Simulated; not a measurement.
# interstitial F in MgO: molecular dynamics, part 2 of 2

Purpose: to see whether the interstitial stays in its void or moves on. The start is relaxed first. Runs: 200 steps of 6 fs under a Langevin thermostat at 900 K; 300 steps of 1.5 fs under a Nosé-Hoover thermostat at 1260 K. The host cell (Fm-3m) has 16 atoms, cell charge -1; the extra atom is the last.

DFT PBE, plane waves, PAW, scalar-relativistic, no spin polarisation. The steps go on from the part before.

### 8 Run 2


300 steps of 1.5 fs under a Nosé-Hoover thermostat at 1260 K, starting from the last frame of an earlier run, with new velocities.

Input file input.yaml:

```yaml
accuracy: low
crystal:
  lattice:
    - [0.0, 4.1749, 4.1749]
    - [4.1749, 0.0, 4.1749]
    - [4.1749, 4.1749, 0.0]
  atoms:
    - { symbol: Mg, position: [0.25303935, -0.18963855, -0.13012343] }
    - { symbol: O, position: [0.48906964, 0.14126746, 0.05205153] }
    - { symbol: Mg, position: [0.21418442, -0.14702382, 0.35691689] }
    - { symbol: O, position: [0.53090036, 0.12568324, 0.57951305] }
    - { symbol: Mg, position: [0.22192134, 0.33737907, -0.18694801] }
    - { symbol: O, position: [0.50069113, 0.56973961, 0.08602603] }
    - { symbol: Mg, position: [0.20776774, 0.35979666, 0.33136066] }
    - { symbol: O, position: [0.51249123, 0.57852515, 0.54705214] }
    - { symbol: Mg, position: [0.72324976, -0.16340734, -0.13871507] }
    - { symbol: O, position: [0.99429183, 0.10975864, 0.05005026] }
    - { symbol: Mg, position: [0.72568005, -0.11648837, 0.31498874] }
    - { symbol: O, position: [0.91040387, 0.09978838, 0.6336787] }
    - { symbol: Mg, position: [0.7310564, 0.35773625, -0.1953517] }
    - { symbol: O, position: [1.00596843, 0.59456111, 0.057755] }
    - { symbol: Mg, position: [0.74497684, 0.33724271, 0.30996784] }
    - { symbol: O, position: [0.98337444, 0.60680349, 0.56436341] }
    - { symbol: F, position: [0.32131083, 0.00208484, 0.47945589] }
total_charge: -1
basis:
  ecutwfc: 420.0
kpoints:
  mp_grid: { grid: [2, 2, 2] }
hamiltonian:
  xc: pbe
  pseudopotentials: { kind: paw, paw: { folder: soft_1 } }
scf:
  occupations: { method: fermi_dirac, width: 0.05 }
  lower_state_search: "off"
md:
  timestep: 1.5
  n_steps: 300
  ensemble: nvt_nose_hoover
  temperature: 1260.0
  initial_velocities: maxwell_boltzmann
  seed: 431572
  nose_hoover: { tau: 100.0, chain_length: 3 }
```

On the command line:

```sh
dft run input.yaml --threads 1 --pin off --max-ram 3072MiB --backend cpu --events-out ev --progress --plain --runs-dir out
```

The program printed (excerpt; [...] marks lines left out):

```text
Warning: md: disabling space-group detection — thermal motion breaks the input geometry's symmetry, so no spatial operation reduces the k-mesh or symmetrises the density; time reversal is kept, so that k and −k are solved as one point where they differ and the mesh holds both, and exact [...]
Warning: RAYON_NUM_THREADS=1 ignored (pool sized by the plan → 1); use --threads N
[...]
Pseudopotentials: kind: paw
Pseudopotential: Mg, paw, valence charge 10, recommended cutoff 420 eV (normal), <dir>
Pseudopotential: O, paw, valence charge 6, recommended cutoff 420 eV (normal), <dir>
Pseudopotential: F, paw, valence charge 7, recommended cutoff 420 eV (normal), <dir>
Functional definition: PBE
[...]
Crystal: 17 atoms, lattice volume = 145.535 Å³
Basis set: ecut = 420 eV, 2741 PW (Γ), exchange–correlation on 80×80×80 points (8 copies of the dense FFT grid, shifted against one another)
Bands: 85, of which v1, the nominal top of the filled ones, is band 68 counted from 1 (67 counted from 0)
Symmetry: 1 space group operations
k-points: 8
[...]
SCF iter   1: F=—  HF=-20744.704745 eV  |F-HF|=—  |Δ(HF+E_count)|=         —  Δρ=1.12e-1  dr2=1.79e1  ethr=3.10e-3  ⟨swp⟩=5.9  Hψ=2856  notcnv=0  defer=15
[...]
md step     0: t =     0.00 fs  T =  1260.0 K  F+E_penalty+E_count = -20741.31945498 eV  E_kin = 2.605882 eV  conserved = -20738.71357340 eV  (10 SCF iters)
[...]
md step     4: t =     6.00 fs  T =  1303.0 K  F+E_penalty+E_count = -20741.40887221 eV  E_kin = 2.694892 eV  conserved = -20738.71380041 eV  (7 SCF iters)
[...]
md step     8: t =    12.00 fs  T =  1241.4 K  F+E_penalty+E_count = -20741.28220473 eV  E_kin = 2.567410 eV  conserved = -20738.71392147 eV  (4 SCF iters)
[...]
md step    12: t =    18.00 fs  T =  1139.0 K  F+E_penalty+E_count = -20741.06741172 eV  E_kin = 2.355594 eV  conserved = -20738.71062429 eV  (4 SCF iters)
[...]
md step    16: t =    24.00 fs  T =  1293.3 K  F+E_penalty+E_count = -20741.38862584 eV  E_kin = 2.674782 eV  conserved = -20738.71369240 eV  (4 SCF iters)
md step    17: t =    25.50 fs  T =  1355.8 K  F+E_penalty+E_count = -20741.51948694 eV  E_kin = 2.803985 eV  conserved = -20738.71569739 eV  (4 SCF iters)
```

### 9 More of the same log: dynamics from the last frame of the run before

Output, continued (excerpt; [...] marks lines left out):

```text
md step    18: t =    27.00 fs  T =  1400.3 K  F+E_penalty+E_count = -20741.61261096 eV  E_kin = 2.896087 eV  conserved = -20738.71698708 eV  (4 SCF iters)
[...]
md step    32: t =    48.00 fs  T =   926.3 K  F+E_penalty+E_count = -20740.62601752 eV  E_kin = 1.915655 eV  conserved = -20738.71159398 eV  (3 SCF iters)
[...]
md step    46: t =    69.00 fs  T =   998.7 K  F+E_penalty+E_count = -20740.73922737 eV  E_kin = 2.065378 eV  conserved = -20738.71112365 eV  (4 SCF iters)
[...]
md step    60: t =    90.00 fs  T =  1317.6 K  F+E_penalty+E_count = -20741.31731509 eV  E_kin = 2.725005 eV  conserved = -20738.71063274 eV  (7 SCF iters)
[...]
md step   299: t =   448.50 fs  T =  1377.3 K  F+E_penalty+E_count = -20740.58841182 eV  E_kin = 2.848497 eV  conserved = -20738.71205228 eV  (4 SCF iters)
[...]
md step   300: t =   450.00 fs  T =  1358.7 K  F+E_penalty+E_count = -20740.55965560 eV  E_kin = 2.810018 eV  conserved = -20738.71274681 eV  (8 SCF iters)
SCF converged after 8 iterations
Free energy (F): -20740.559656 eV
[...]
E sigma→0 (E₀):  -20740.559656 eV
Fermi energy:    12.566880 eV
[...]
--- Forces (eV/Å), atoms counted from 1 ---
  atom   1  Mg    -1.07508715     1.24910086     0.89730729
  atom   2  O      0.58566565    -0.08564735    -0.95773064
  atom   3  Mg     1.16354379     0.32223080    -0.09821534
  atom   4  O      0.62800169    -0.10594534    -1.45814236
  atom   5  Mg     0.06637937     0.89195216     1.15466656
  atom   6  O      0.17284795    -0.92314650     0.30232425
  atom   7  Mg    -2.06729228    -0.00740197     0.71196276
  atom   8  O     -0.20053096    -2.97507313     1.90078447
[...]
--- MD trajectory: 300 steps, t = 0.0 → 450.0 fs ---
  final state: T = 1358.7 K   F+E_penalty+E_count = -20740.55965560 eV   E_kin = 2.810018 eV
  conserved energy: peak-to-peak 1.728e-2 eV (1.016e-3 eV/atom) over 450.0 fs
```

Run time: 19 min. Hardware: 1 thread of Arm Neoverse V1, shared host; peak memory 0.47 GiB.

### 10 What the atoms did

The trajectory, every 16 steps (energies from step 0); msd is the mean square displacement from the start, the centre of mass held:

| time (fs) | T (K) | potential energy change (meV/atom) | conserved energy change (meV/atom) | msd F (Å²) | msd O (Å²) | msd Mg (Å²) |
| --- | --- | --- | --- | --- | --- | --- |
| 0.0 | 1260 | 0.0 | 0.00 | 0.000 | 0.000 | 0.000 |
| 24.0 | 1293 | -4.1 | -0.01 | 0.038 | 0.060 | 0.060 |
| 48.0 | 926 | 40.8 | 0.12 | 0.137 | 0.106 | 0.130 |
| 72.0 | 1003 | 34.1 | 0.15 | 0.105 | 0.091 | 0.121 |
| 96.0 | 1645 | -38.0 | -0.18 | 0.082 | 0.065 | 0.045 |
| 120.0 | 864 | 63.5 | 0.12 | 0.080 | 0.074 | 0.031 |
| 144.0 | 1095 | 47.7 | 0.16 | 0.101 | 0.064 | 0.045 |
| 168.0 | 1742 | -11.3 | 0.14 | 0.117 | 0.074 | 0.050 |
| 192.0 | 1091 | 90.8 | 0.15 | 0.194 | 0.103 | 0.140 |
| 216.0 | 1603 | 50.9 | 0.36 | 0.126 | 0.093 | 0.104 |
| 240.0 | 1583 | 73.4 | 0.39 | 0.164 | 0.080 | 0.057 |
| 264.0 | 1292 | 118.7 | 0.52 | 0.287 | 0.117 | 0.074 |
| 288.0 | 1313 | 122.3 | 0.79 | 0.333 | 0.093 | 0.068 |
| 312.0 | 1468 | 102.2 | 0.70 | 0.216 | 0.093 | 0.072 |
| 336.0 | 1399 | 99.6 | 0.43 | 0.033 | 0.072 | 0.125 |
| 360.0 | 1678 | 54.8 | 0.26 | 0.058 | 0.072 | 0.091 |
| 384.0 | 1745 | 30.6 | 0.23 | 0.039 | 0.050 | 0.040 |
| 408.0 | 1091 | 94.9 | 0.38 | 0.062 | 0.065 | 0.064 |
| 432.0 | 1605 | 22.1 | 0.09 | 0.153 | 0.089 | 0.084 |
| 450.0 | 1359 | 44.7 | 0.05 | 0.210 | 0.107 | 0.102 |

time (fs), T (K) and a bar:
```
      0.0       1260 #############
     19.5       1144 ##########
     39.0       1127 #########
     58.5       1086 ########
     78.0       1162 ##########
     97.5       1679 ##########################
    117.0        826 
    136.5       1383 #################
    156.0       1213 ############
    175.5       1791 #############################
    195.0       1188 ###########
    214.5       1569 ######################
    235.5       1584 #######################
    255.0       1303 ##############
    274.5       1736 ###########################
    294.0       1820 ##############################
    313.5       1538 #####################
    333.0       1693 ##########################
    352.5       1503 ####################
    372.0       1560 ######################
    391.5       1613 ########################
    411.0       1185 ###########
    430.5       1604 #######################
    450.0       1359 ################
```

Maxima of the velocity power spectrum (cm⁻¹, relative height; resolution about 150 cm⁻¹): 240 (100), 460 (98).

### 11 Frames from the trajectory

Positions (Å) and forces (eV/Å):

```xyz
17
Lattice="0.000 4.175 4.175 4.175 0.000 4.175 4.175 4.175 0.000" Properties=species:S:1:pos:R:3:forces:R:3 pbc="T T T" time_fs=75.0 T=1079 dE=0.4296
Mg   -1.246    0.198    0.332   -0.390   -0.284    0.008
O     0.500    2.155    2.391   -1.185    0.565    2.881
Mg    0.727    2.188    0.524   -0.205   -0.951   -2.648
O     3.148    4.436    2.488   -2.550   -0.581   -0.159
Mg    0.732    0.351    2.510    2.971   -1.673   -0.157
O     2.801    2.500    4.546    0.921   -1.933   -0.255
Mg    2.755    2.399    2.444    1.158   -0.196    0.549
O     4.993    4.707    4.498   -1.006    1.516   -2.259
Mg   -1.547    2.165    2.420    2.780    0.623    0.481
O     0.906    4.380    4.453   -1.768    0.096   -0.296
Mg    0.551    4.561    2.306    1.928   -1.017    1.387
O     2.908    6.261    4.341    0.704    1.896    0.494
Mg    0.808    2.382    4.518   -1.219    1.148   -0.995
O     2.864    4.579    6.562   -1.099   -0.774    0.975
Mg    3.116    4.402    4.486   -2.330    0.437   -0.495
O     4.944    6.548    6.701   -1.182    0.055   -0.282
F     1.696    3.363    1.383    2.473    1.072    0.770
17
Lattice="0.000 4.175 4.175 4.175 0.000 4.175 4.175 4.175 0.000" Properties=species:S:1:pos:R:3:forces:R:3 pbc="T T T" time_fs=150.0 T=921 dE=1.2284
Mg   -1.477    0.546    0.227    0.726   -3.057    3.390
O     0.745    2.174    2.723    1.033    1.170    1.181
Mg    0.736    2.493    0.118    0.659   -2.831    1.026
O     3.007    4.562    2.325   -0.832   -0.360    0.559
Mg    0.638    0.386    2.401    1.942   -2.199   -0.888
O     2.914    2.386    4.528   -0.748    0.590    0.590
Mg    2.812    2.360    2.323    0.249    0.597    0.369
O     4.675    4.320    4.325   -0.224    4.157   -1.373
Mg   -1.063    2.240    2.488   -2.500    1.216   -0.367
O     0.802    4.444    4.485   -0.211   -0.392    1.480
Mg    0.763    4.441    2.575    0.873   -0.572   -0.018
O     2.854    6.193    4.303    1.003    0.821    2.143
Mg    0.699    2.127    4.678   -0.772    1.698   -1.156
O     2.938    4.618    6.821   -0.235   -2.011   -3.850
Mg    2.859    4.319    4.644   -1.802    0.887   -0.860
O     5.025    6.469    6.655   -0.595    0.251   -2.867
F     1.693    3.360    1.334    1.433    0.035    0.641
17
Lattice="0.000 4.175 4.175 4.175 0.000 4.175 4.175 4.175 0.000" Properties=species:S:1:pos:R:3:forces:R:3 pbc="T T T" time_fs=225.0 T=1823 dE=0.5619
Mg   -1.275    0.317    0.383   -1.268   -1.472    0.070
O     0.506    2.072    2.550   -1.095    0.388   -0.807
Mg    0.797    2.323    0.499   -0.243   -0.397   -1.584
O     3.092    4.509    2.531    0.210   -1.389    0.473
Mg    0.763    0.248    2.343   -0.590   -0.969    0.919
O     2.779    2.355    4.468    1.995    0.077    0.422
Mg    2.888    2.300    2.367    1.648   -0.004    1.230
O     4.968    4.646    4.681   -2.298    1.030   -2.772
Mg   -1.438    2.106    2.408    0.351    2.313   -0.024
O     0.878    4.370    4.386   -1.040    1.413    0.379
Mg    0.531    4.524    2.412    0.764   -0.635    0.584
O     2.938    6.559    4.255   -0.135   -0.512    1.847
Mg    0.843    2.414    4.362   -1.571   -0.843    0.640
O     2.573    4.565    6.620    4.177   -0.782   -0.510
Mg    3.020    4.413    4.488   -0.918    0.871   -0.645
O     4.925    6.552    6.604   -0.511   -0.334    0.399
F     1.738    3.313    1.640    0.523    1.244   -0.621
17
Lattice="0.000 4.175 4.175 4.175 0.000 4.175 4.175 4.175 0.000" Properties=species:S:1:pos:R:3:forces:R:3 pbc="T T T" time_fs=300.0 T=2022 dE=0.6136
Mg   -1.250    0.213    0.265   -1.979   -0.438    1.928
O     0.788    2.143    2.758   -0.158    0.874   -0.572
Mg    0.648    2.196    0.222    1.198    1.197    0.538
O     2.869    4.595    2.306    1.037    0.122    0.796
Mg    0.691    0.211    2.374    0.725    0.858    1.528
O     2.918    2.437    4.438   -0.642   -0.535    1.462
Mg    2.752    2.432    2.316   -1.101   -0.462    0.740
O     4.692    4.592    4.255    0.231    1.173   -1.228
Mg   -1.058    2.343    2.394   -0.726    0.562    1.029
O     0.782    4.333    4.579    0.012    0.550   -0.279
Mg    0.902    4.593    2.614   -0.626   -1.992   -1.142
O     2.793    6.293    4.421    0.812    1.847   -0.318
Mg    0.802    2.218    4.741    0.030    0.430   -3.117
O     2.847    4.469    6.808    0.903   -0.794   -3.342
Mg    2.971    4.497    4.579   -2.010   -1.959    0.019
O     4.825    6.533    6.628    0.447   -0.158   -0.132
F     1.441    3.433    1.250    1.848   -1.276    2.092
17
Lattice="0.000 4.175 4.175 4.175 0.000 4.175 4.175 4.175 0.000" Properties=species:S:1:pos:R:3:forces:R:3 pbc="T T T" time_fs=375.0 T=1639 dE=0.8556
Mg   -1.301    0.378    0.493   -0.318   -0.535   -0.987
O     0.375    2.270    2.418    7.107   -0.834    0.361
Mg    0.789    2.244    0.413    0.052    0.371   -0.970
O     2.839    4.757    2.529    1.521   -2.485   -0.035
Mg    0.809    0.279    2.509   -1.760    0.127    0.329
O     2.889    2.387    4.448   -0.739   -0.112   -0.221
Mg    3.029    2.242    2.449   -0.341   -1.498    2.123
O     4.764    4.607    4.526    1.562   -0.489   -0.556
Mg   -1.259    2.344    2.420   -6.505    2.053   -1.063
O     0.723    4.331    4.317   -0.181    1.095    1.862
Mg    0.772    4.299    2.288   -0.298    1.030    1.657
O     2.804    6.407    4.226    1.647   -0.404    0.990
Mg    0.636    2.415    4.536    0.401   -0.719   -1.053
O     2.723    4.325    6.621    0.647    2.077   -0.482
Mg    2.881    4.560    4.504   -1.275   -1.700   -0.989
O     4.861    6.463    6.627    0.910    1.043   -0.721
F     2.023    3.230    1.515   -2.431    0.981   -0.245
17
Lattice="0.000 4.175 4.175 4.175 0.000 4.175 4.175 4.175 0.000" Properties=species:S:1:pos:R:3:forces:R:3 pbc="T T T" time_fs=450.0 T=1359 dE=0.7598
Mg   -1.280    0.101    0.096   -1.075    1.249    0.897
O     0.730    2.103    2.447    0.586   -0.086   -0.958
Mg    0.607    2.393    0.399    1.163    0.322   -0.098
O     2.876    4.475    2.842    0.628   -0.106   -1.458
Mg    0.734    0.149    2.268    0.066    0.892    1.155
O     2.851    2.277    4.534    0.173   -0.923    0.302
Mg    2.841    2.514    2.451   -2.067   -0.007    0.712
O     4.839    4.745    4.140   -0.201   -2.975    1.901
Mg   -1.093    2.082    2.579   -1.504    1.937   -0.541
O     0.798    4.287    4.375   -1.179    1.223    1.177
Mg    0.706    4.596    2.376   -1.354    0.882    2.616
O     2.927    6.514    4.616    1.030   -1.337   -1.760
Mg    0.837    2.291    4.599    0.304    1.479   -1.287
O     2.818    4.146    6.534    0.811    0.912    0.040
Mg    2.872    4.595    4.657    0.117   -1.349   -0.299
O     4.747    6.561    6.619    1.558   -1.142    0.350
F     1.680    3.651    1.423    0.943   -0.972   -2.749
```

Reading of run 2. Against a set 1260 K the second half averages 1549 K with a spread of 235 K (in equilibrium 17 atoms would scatter by about 257 K, over a far longer run). The conserved energy strays from its start by at most 0.79 meV/atom, 0.5 % of the mean kinetic energy, so a step of 1.5 fs is short enough over this time. The farthest move is 0.70 Å against a mean nearest distance of 1.9 Å: a large displacement, and the run is too short to tell whether atoms leave their places. The interstitial F17 strays up to 0.63 Å from where this run began and ends 0.49 Å from it (the host's drift taken out), so it has kept its site.

### 12 What came out

The summary covers parts 1 to 2.

```
                                     quantity                                     value
                      relaxation of the start                   5 moves, 4.237 eV lower
                                run 1: length                         200 steps of 6 fs
      run 1: temperature, first and last step                             847 and 884 K
              run 1: temperature, second half            mean 839 K, from 517 to 1129 K
         run 1: potential energy, second half  +112 meV/atom from this run's first step
 run 1: mean square displacement, second half             O 0.028, Mg 0.028, F 0.026 Å²
                                run 2: length                       300 steps of 1.5 fs
      run 2: temperature, first and last step                           1260 and 1359 K
              run 2: temperature, second half          mean 1549 K, from 1076 to 2077 K
         run 2: potential energy, second half   +68 meV/atom from this run's first step
run 2: largest change of the conserved energy                             0.79 meV/atom
 run 2: mean square displacement, second half             F 0.153, O 0.081, Mg 0.075 Å²
```

What this shows: Mean temperatures of the second halves: 839 K, 1549 K. In the last run: the interstitial F17 strays up to 0.63 Å from where this run began and ends 0.49 Å from it (the host's drift taken out), so it has kept its site. A run of 450 fs with 17 atoms shows the motion but fixes no equilibrium value. The charged cell sits in a uniform background, with no correction for images. The settings are cheap ones for dynamics (low accuracy level or one k-point).
